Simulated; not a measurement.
# Hf: stackings, part 4 of 4

This session works out how other stackings of the layers compare in energy and gap, starting from Hf; the parent structure is relaxed first.

DFT PBE, scalar-relativistic, plane waves, PAW. The steps go on from the part before. The cell was made up by rule, so the compound may not exist in this form.

## (18) More of the same log: stacking ABCACB

The log, continued:

```text
  E_kinetic    = 2543.410689
  E_local      = -30590.102429  (includes V_loc(G=0)·N_el)
  E_nonlocal   = -7466.380702
  E_hartree    = 14377.763624
  E_xc         = -1799.947793
  E_vxc        = -1596.201075  (∫ρ·V_xc dr)
  E_paw        = -41566.318809  (= ΣΔE_a)
  E_vpaw       = 8532.681930  (= ΣTr[D̂ρ^β])
  E_aug_tail   = -0.000007  (compensation charges beyond the density's cutoff)
  E_ewald      = -29826.235593
  E_smearing   = -0.040983  (= −TS)
  E_closure    = 0.000000  (closes the sum)
  Σ components = -94327.852004   (vs F -94327.852004, Δ=0.00e0)
--- Forces (eV/Å), atoms counted from 1 ---
  atom   1  Hf     0.00000000    -0.00000000     0.00000000
  atom   2  Hf    -0.00000000    -0.00000000     0.00288334
  atom   3  Hf     0.00000000     0.00000000    -0.00288334
  atom   4  Hf     0.00000000     0.00000000    -0.00000000
  atom   5  Hf    -0.00000000     0.00000000     0.00288334
  atom   6  Hf    -0.00000000    -0.00000000    -0.00288334
  max |Σ_I F_I| component: 1.10e-16 eV/Å
--- Stress (GPa, compression-positive) ---
        0.044097       0.000000      -0.000000
        0.000000       0.044097       0.000000
       -0.000000       0.000000      -0.015865
  P = ⅓ Tr σ = 0.0241 GPa (0.241 kbar)
--- Band table (eV; the first three rows and the last of 54) ---
  k-point 0: bands = ["-42.2656", "-42.2591", "-42.2334", "-42.2186", "-42.2007", "-42.1925", "-11.3504", "-11.1593", "-11.1566", "-10.7624", "-10.7464", "-10.6629", "-10.6629", "-10.6481", "-10.6481", "-10.6147", "-10.6147", "-10.5831", "-10.5831", "-10.5560", "-10.5560", "-10.5422", "-10.5392", "-10.5392", "7.7611", "7.7618", "7.7732", "7.7805", "7.7817", "7.7817", "7.7819", "7.7819", "7.7940", "7.7940", "7.7979", "7.7988", "7.7988", "7.7991", "7.8011", "7.8075", "7.8100", "7.8172", "7.8172", "7.8176", "7.8176", "7.8176", "7.8221", "7.8221", "7.8346", "7.8369", "7.8369", "7.8416", "7.8416", "7.8432", "7.8458", "7.8458", "7.8465", "7.8465", "7.8592", "7.8592", "7.8639", "7.8639", "7.8877", "7.8877", "7.8893", "7.8893", "12.3275", "13.2454", "13.2660", "15.1767", "15.2031", "15.9329", "19.5165", "19.5533", "20.1252", "20.1677", "20.2706", "20.6653", "20.6653", "20.8235", "20.8235", "20.8664", "20.8664", "20.9181", "20.9181", "20.9931", "21.2110", "21.2110", "21.3833", "21.3833", "23.0443", "23.0443", "23.1905", "23.1905"]
  k-point 1: bands = ["-42.2643", "-42.2611", "-42.2298", "-42.2228", "-42.1979", "-42.1940", "-11.3275", "-11.2610", "-11.0291", "-10.8892", "-10.6601", "-10.6601", "-10.6532", "-10.6532", "-10.6422", "-10.6067", "-10.6067", "-10.5919", "-10.5919", "-10.5681", "-10.5500", "-10.5500", "-10.5422", "-10.5422", "7.7612", "7.7616", "7.7747", "7.7783", "7.7816", "7.7816", "7.7817", "7.7817", "7.7955", "7.7955", "7.7978", "7.7980", "7.7980", "7.7986", "7.8048", "7.8076", "7.8101", "7.8137", "7.8150", "7.8150", "7.8158", "7.8158", "7.8278", "7.8278", "7.8347", "7.8347", "7.8375", "7.8416", "7.8423", "7.8423", "7.8451", "7.8451", "7.8458", "7.8458", "7.8608", "7.8608", "7.8630", "7.8630", "7.8877", "7.8877", "7.8893", "7.8893", "12.4367", "12.7553", "13.8874", "14.5699", "15.6334", "15.8658", "19.5883", "19.7117", "19.8425", "19.9947", "20.5972", "20.6681", "20.6681", "20.7253", "20.7253", "20.8843", "20.9437", "20.9437", "21.0345", "21.0345", "21.1705", "21.1705", "21.3004", "21.3004", "23.1404", "23.1404", "23.2129", "23.2129"]
  k-point 2: bands = ["-42.2635", "-42.2572", "-42.2315", "-42.2172", "-42.1994", "-42.1914", "-11.3393", "-11.1552", "-11.1525", "-10.7727", "-10.7606", "-10.6870", "-10.6708", "-10.6693", "-10.6551", "-10.6364", "-10.6218", "-10.5977", "-10.5882", "-10.5723", "-10.5652", "-10.5608", "-10.5465", "-10.5430", "7.7632", "7.7640", "7.7743", "7.7809", "7.7814", "7.7823", "7.7825", "7.7832", "7.7930", "7.7941", "7.7980", "7.7994", "7.7996", "7.8012", "7.8025", "7.8084", "7.8119", "7.8161", "7.8171", "7.8183", "7.8195", "7.8200", "7.8206", "7.8219", "7.8353", "7.8360", "7.8367", "7.8406", "7.8408", "7.8432", "7.8438", "7.8443", "7.8454", "7.8461", "7.8577", "7.8590", "7.8621", "7.8637", "7.8851", "7.8852", "7.8866", "7.8867", "12.4626", "13.3706", "13.3914", "15.3045", "15.3305", "16.0722", "19.4252", "19.4262", "19.8968", "20.0301", "20.1990", "20.4858", "20.7214", "20.7562", "20.7811", "20.8346", "20.9181", "20.9625", "20.9987", "21.0218", "21.2584", "21.3155", "21.3930", "21.5088", "22.7059", "22.7250", "23.2866", "23.3490"]
  k-point 53: bands = ["-42.2090", "-42.2090", "-42.1752", "-42.1752", "-42.1752", "-42.1752", "-11.1603", "-11.1603", "-11.1339", "-11.1148", "-11.1148", "-11.1031", "-11.0192", "-11.0192", "-11.0002", "-10.9638", "-10.9638", "-10.9482", "-10.7769", "-10.7769", "-10.7553", "-10.7340", "-10.7138", "-10.7138", "7.7774", "7.7778", "7.7836", "7.7836", "7.7913", "7.7913", "7.7933", "7.7933", "7.7937", "7.7937", "7.8052", "7.8067", "7.8090", "7.8093", "7.8143", "7.8143", "7.8184", "7.8184", "7.8241", "7.8242", "7.8261", "7.8275", "7.8275", "7.8278", "7.8278", "7.8292", "7.8299", "7.8299", "7.8323", "7.8323", "7.8335", "7.8341", "7.8444", "7.8444", "7.8450", "7.8462", "7.8462", "7.8476", "7.8704", "7.8704", "7.8705", "7.8705", "17.8071", "17.8071", "17.8273", "17.9309", "17.9309", "17.9399", "18.0493", "18.0493", "18.1698", "18.1862", "18.2705", "18.2705", "19.5135", "19.5135", "19.5545", "19.6948", "19.8059", "19.8059", "21.8596", "21.8596", "22.4835", "22.7033", "23.2173", "23.2173", "24.8256", "24.8595", "24.8595", "24.9656"]
--- Relaxed structure (3 steps of the walk, 3 accepted, 1 SCFs on fresh bases) ---
  F+E_penalty+E_count = -94327.85200447 eV   max|allowed force component| = 2.883e-3 eV/Å   (the final SCF, on the basis selected at the relaxed cell)
  cell:  # Å, volume = 135.6654 Å³
    - [3.1880242630826445, 0.0, 0.0]
    - [-1.5940121315413223, 2.7609099997107354, 0.0]
    - [0.0, 0.0, 15.413291387217313]
  atoms:
    - { symbol: Hf, position: [-7.264096181006533e-34, -3.068763251175784e-33, 2.8521904294741876e-20] }
    - { symbol: Hf, position: [0.33333333333333337, 0.6666666666666667, 0.16704058195063437] }
    - { symbol: Hf, position: [0.6666666666666666, 0.33333333333333337, 0.3329594180493657] }
    - { symbol: Hf, position: [9.060731398654822e-34, 2.760344833972187e-33, 0.5000000000000001] }
    - { symbol: Hf, position: [0.6666666666666666, 0.33333333333333337, 0.6670405819506343] }
    - { symbol: Hf, position: [0.33333333333333337, 0.6666666666666667, 0.8329594180493657] }
--- Löwdin populations: 6 sites ---
  site symbol       q [e]
     0     Hf     25.9217
     1     Hf     25.9101
     2     Hf     25.9101
     3     Hf     25.9217
     4     Hf     25.9101
     5     Hf     25.9101
  spilling = 0.003310 (of n_electrons = 156.000000)
```

It took 2.2 min on 1 thread of AMD EPYC 7R13 (Zen 3), shared host; peak memory 0.8 GiB.

Relaxation path:

```tsv
step	energy from step 1 (eV/cell)	largest force component (eV/Å)	pressure (GPa)	volume (Å³)
1	0.0000	0.0330	0.37	135.24
2	-0.0068	0.0078	-0.49	136.35
3	-0.0130	0.0028	0.02	135.67
4	-0.0131	0.0029	0.02	135.67
```

Step 1 is the start. Step 4 repeats the geometry before on a plane-wave basis chosen anew for that cell, so the energy can jump there without any move; the table keeps such jumps.

| input's cell | before | after | change |
| --- | --- | --- | --- |
| a (Å) | 3.205 | 3.188 | -0.5 % |
| b (Å) | 3.205 | 3.188 | -0.5 % |
| c (Å) | 15.205 | 15.413 | +1.4 % |
| volume (Å³/atom) | 22.54 | 22.61 | +0.3 % |

The largest move, 0.01 Å, apart from the change of the cell, is shared by several atoms, Hf3 among them.

Per atom:

```tsv
atom	Löwdin electrons
Hf1	25.92
Hf2	25.91
Hf3	25.91
Hf4	25.92
Hf5	25.91
Hf6	25.91
```

The Löwdin counts miss 0.52 of the 156 electrons, which the atomic orbitals do not span, so they are no charges.

## (19) Variant: chi_scale 0.1

input.yaml reads:

```yaml
crystal:
  lattice:
    - [3.1880242631, 0.0, 0.0]
    - [-1.5940121315, 2.7609099997, 0.0]
    - [0.0, 0.0, 15.4132913872]
  atoms:
    - { symbol: Hf, position: [0.0, 0.0, 0.0] }
    - { symbol: Hf, position: [0.3333333333, 0.6666666667, 0.167040582] }
    - { symbol: Hf, position: [0.6666666667, 0.3333333333, 0.332959418] }
    - { symbol: Hf, position: [0.0, 0.0, 0.5] }
    - { symbol: Hf, position: [0.6666666667, 0.3333333333, 0.667040582] }
    - { symbol: Hf, position: [0.3333333333, 0.6666666667, 0.832959418] }
basis:
  ecutwfc: 420
kpoints:
  mp_grid: { grid: [15, 15, 3] }
hamiltonian:
  xc: pbe
scf:
  occupations: { method: gaussian, width: 0.1 }
  initial_density: { chi_scale: 0.1 }
output:
  forces: true
  eigenvalues: true
  stress: true
```

Launch:

```console
dft run input.yaml --threads 1 --pin off --max-ram 2560MiB --backend cpu --events-out ev --progress --plain --runs-dir out
```

The program printed (excerpt; [...] marks lines left out):

```text
Warning: RAYON_NUM_THREADS=1 ignored (pool sized by the plan → 1); use --threads N
[...]
[... 3 set-up lines as earlier in the session ...]
[...]
Crystal: 6 atoms, lattice volume = 135.665 Å³
Basis set: ecut = 420 eV, 2691 PW (Γ), exchange–correlation on 48×48×216 points (8 copies of the dense FFT grid, shifted against one another)
[...]
  atom   3  Hf     0.00000000     0.00000000    -0.00291529
  atom   4  Hf    -0.00000000     0.00000000    -0.00000000
  atom   5  Hf     0.00000000     0.00000000     0.00291529
  atom   6  Hf    -0.00000000    -0.00000000    -0.00291529
[...]
--- Stress (GPa, compression-positive) ---
        0.044120      -0.000000      -0.000000
       -0.000000       0.044120       0.000000
       -0.000000       0.000000      -0.015871
  P = ⅓ Tr σ = 0.0241 GPa (0.241 kbar)
--- Band table (eV; the first three rows and the last of 54) ---
[...]
```

Wall time 33 s (1 thread of AMD EPYC 7R13 (Zen 3), shared host); peak memory 0.75 GiB.

```tsv
run	ending	energy change	pressure (GPa)	gap (eV)	force (eV/Å)	cycles	time
step 17	converged	0	0.0	0.00	0.00	-	2.2 min
variant	converged	0.0 meV/atom	0.0	0.00	0.00	10	33 s
```

With the changed start the energy agrees within 0.5 meV/atom.

From the relaxation run:

| Item | Value |
| --- | --- |
| excess energy (meV/atom) | 57.2 |
| layer spacing (Å) | 2.569 |
| a (Å) | 3.188 |
| gap on the mesh (eV) | 0 |

## (20) What came out

What follows sums up all 4 parts. Changes of volume or cell count from the first structure of part 1.

```
                                                 quantity                                                                                value
                                             relaxed cell           a = 3.205 Å, b = 3.205 Å, c = 5.068 Å, α = 90.00°, β = 90.00°, γ = 120.00°
                                     space group (0.01 Å)                                                                   P6_3/mmc (No. 194)
                                                   volume                                                                        22.54 Å³/atom
                                       stacking ABC (kkk)  excess energy 71.6 meV/atom; layer spacing 2.591 Å; a 3.170 Å; gap on the mesh 0 eV
                                     stacking ABAC (khkh)  excess energy 51.2 meV/atom; layer spacing 2.554 Å; a 3.202 Å; gap on the mesh 0 eV
                                 stacking ABCACB (hkkhkk)  excess energy 57.2 meV/atom; layer spacing 2.569 Å; a 3.188 Å; gap on the mesh 0 eV
                                       stacking ABC (kkk)                                                                            converged
                                     stacking ABAC (khkh)                                                                            converged
          step 4, run with f_tol 1.0e-09 (against step 3)                                                                            converged
step 8, run with occupations.width 0.001 (against step 7)                                                                        +0.1 meV/atom
        step 19, run with chi_scale 0.1 (against step 17)                                                                         0.0 meV/atom
```

**Reading.** The cell grew by 0.7 % in volume on relaxing. The shape changed too: the edges of the input's cell moved by +1.3, +1.3, -1.9 %. A measured lattice constant a of Hf is 3.1975 Å (300 K; “Reinvestigation of high pressure polymorphism in Hafnium metal”, 2014, arxiv:1405.0345); the calculated 3.205 Å misses it by +0.2 %. That is the cell relaxed with PBE, without thermal expansion or zero-point motion. By excess energy the stacking ABAC (khkh) comes lowest, at 51.2 meV/atom, and the stacking ABC (kkk) highest, at 71.6 meV/atom. The starts' symmetry was kept, so distortions that break it were not tested. Spin-orbit coupling is left out for Hf.
